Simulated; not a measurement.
**GaCl₂ (quartet): relaxing a cheap start**

Where does this start of GaCl₂ (quartet) end when it is relaxed?

Computed with an electronic-structure code, Gaussian basis. Level: UKS PBE0/def2-TZVP.

**1. Where the work starts**

3 atoms, charge 0, spin multiplicity 4.

Atoms are counted from 1 here; the program's logs count them from 0.

Bond lengths: Cl1–Ga2 2.455 Å, Ga2–Cl3 2.455 Å. Angles: Cl1–Ga2–Cl3 180.0°.

Geometry (Å):

```xyz
3
Cl2Ga
Cl    0.0000    0.0000   -2.4548
Ga    0.0000    0.0000    0.0000
Cl    0.0000    0.0000    2.4548
```

The start was built by rule and, where that kept it together, relaxed with GFN2-xTB. Sticks and bond lists go by distance. No spin-orbit coupling is included. 

**2. Relaxation**

File in.yaml:

```yaml
crystal:
  periodic: [false, false, false]
  atoms:
    - {symbol: Cl, position_ang: [0.000000, 0.000000, -2.454843]}
    - {symbol: Ga, position_ang: [0.000000, 0.000000, 0.000000]}
    - {symbol: Cl, position_ang: [0.000000, 0.000000, 2.454843]}
basis:
  gaussian: {orbitals: def2-TZVP}
magnetization: {spin_polarized: true, initial_magnetization: 3}
hamiltonian: {xc: pbe0}
relax: {f_tol: 0.004, max_steps: 80}
```

Run with:

```sh
> dft run in.yaml --threads 1 --pin off --events-out ev --progress --plain --max-ram 2176MiB
```

The program printed:

```text
Functional definition: PBE0
  name "PBE0"
  cite "Adamo & Barone, J. Chem. Phys. 110, 6158 (1999) doi:10.1063/1.478522"
  cite "Perdew, Burke & Ernzerhof, Phys. Rev. Lett. 77, 3865 (1996) doi:10.1103/PhysRevLett.77.3865"
  parent pbe
  parameter a = 0.25
  parameter kappa = 0.804
  parameter beta = 0.06672455060314922
  exchange = (1 - a)*pbe_x(kappa = kappa, mu = beta*pi^2/3) + a*exact_x
  correlation = pbe_c(beta = beta)
817 factors; integrals over basis functions are off by at most 3.7e-4 eV
mean field evaluation 1: about -77404.8466 eV, gradient 1.2e1 eV
mean field evaluation 2: about -77404.8788 eV, gradient 1.4e1 eV
mean field evaluation 4: about -77405.2174 eV, gradient 5.2e-1 eV
mean field evaluation 8: about -77405.2495 eV, gradient 5.5e-2 eV
mean field evaluation 16: about -77405.2495 eV, gradient 4.0e-5 eV
mean field evaluation 32: about -77405.3576 eV, gradient 1.6e-1 eV
mean field evaluation 64: about -77405.2607 eV, gradient 3.4e-9 eV
mean field evaluation 96: about -77405.2874 eV, gradient 3.3e-1 eV
mean field -77405.35972477 eV, -2844.5945026482 hartree, gradient 5.9e-6 eV, S^2 3.756598; 7 other end points of the search recorded, 0 dependent functions left out
the calculation of the forces begins
reference -77405.35975197 eV, -2844.5945036478 hartree; 34, 31 occupied and 88, 91 virtual orbitals, 817 factors
relax step   1: F+E_penalty+E_count = -77405.35972477 eV  Δ(F+E_penalty+E_count) = +0.000e0 eV  max|allowed force component| = 3.428e-1 eV/Å  Δτ_max = 0.0000 Å  (448 SCF iters, accepted)
these checks for a lower state are left out or cut short: starts, cluster_reference, orbital_swaps, neighbouring_geometries, increment
817 factors; integrals over basis functions are off by at most 3.6e-4 eV
mean field -77405.37951686 eV, -2844.5952299938 hartree, gradient 9.7e-6 eV, S^2 3.756409; 1 other end points of the search recorded, 0 dependent functions left out
the calculation of the forces begins
reference -77405.37954384 eV, -2844.5952309853 hartree; 34, 31 occupied and 88, 91 virtual orbitals, 817 factors
relax step   2: F+E_penalty+E_count = -77405.37951686 eV  Δ(F+E_penalty+E_count) = -1.979e-2 eV  max|allowed force component| = 7.084e-2 eV/Å  Δτ_max = 0.0468 Å  (129 SCF iters, accepted)
these checks for a lower state are left out or cut short: starts, cluster_reference, orbital_swaps, neighbouring_geometries, increment
817 factors; integrals over basis functions are off by at most 3.6e-4 eV
mean field evaluation 128: about -77405.2627 eV, gradient 5.2e-4 eV
mean field -77405.38029001 eV, -2844.5952584065 hartree, gradient 1.3e-5 eV, S^2 3.756367; 1 other end points of the search recorded, 0 dependent functions left out
the calculation of the forces begins
reference -77405.38031693 eV, -2844.5952593961 hartree; 34, 31 occupied and 88, 91 virtual orbitals, 817 factors
relax step   3: F+E_penalty+E_count = -77405.38029001 eV  Δ(F+E_penalty+E_count) = -7.732e-4 eV  max|allowed force component| = 1.689e-3 eV/Å  Δτ_max = 0.0111 Å  (113 SCF iters, accepted)
817 factors; integrals over basis functions are off by at most 3.6e-4 eV
mean field evaluation 160: about -77405.2561 eV, gradient 4.5e-1 eV
mean field -77405.38029001 eV, -2844.5952584065 hartree, gradient 1.3e-5 eV, S^2 3.756367; 7 other end points of the search recorded, 0 dependent functions left out
the calculation of the forces begins
reference -77405.38031693 eV, -2844.5952593961 hartree; 34, 31 occupied and 88, 91 virtual orbitals, 817 factors
Total energy: -77405.38031693 eV, -2844.5952593961 hartree
Atom 0 at    -0.000000    -0.000000    -2.396908 Å, force    -0.000000    -0.000000    -0.001689 eV/Å
Atom 1 at     0.000000     0.000000    -0.000000 Å, force     0.000000     0.000000    -0.000000 eV/Å
Atom 2 at    -0.000000    -0.000000     2.396908 Å, force    -0.000000    -0.000000     0.001689 eV/Å
Dipole moment:     0.000000     0.000000     0.000000 e Å
```

Wall time 1.7 min (1 thread of Intel Xeon Platinum 8375C at 2.90GHz, shared host); peak memory 0.4 GiB.

Relaxation path:

```
step  energy from step 1 (eV)  largest force component (eV/Å)
   1                   0.0000                          0.3428
   2                  -0.0198                          0.0708
   3                  -0.0206                          0.0017
```

Bond lengths before and after, largest changes first:

| bond | before (Å) | after (Å) | change (Å) |
| --- | --- | --- | --- |
| Cl1–Ga2 | 2.455 | 2.397 | -0.058 |
| Ga2–Cl3 | 2.455 | 2.397 | -0.058 |

Mulliken charges at the end point, from the report:

```
atom  value (e)
 Cl1      -0.09
 Ga2       0.18
 Cl3      -0.09
```

At the end: Bond lengths: Cl1–Ga2 2.397 Å, Ga2–Cl3 2.397 Å. Angles: Cl1–Ga2–Cl3 180.0°.

**3. Results**

```
                  quantity           value
                     steps               3
             energy gained        0.021 eV
shift from the start (rms)         0.047 Å
              total energy  -77405.3803 eV
             dipole moment          0.00 D
                      ⟨S²⟩           3.756
```

**Reading.** The bonds of the start are those of the end. Cl1–Ga2 went from 2.455 to 2.397 Å. No vibrations were run, so this is a stationary point, not a proven minimum, and this spin need not be the ground state's.
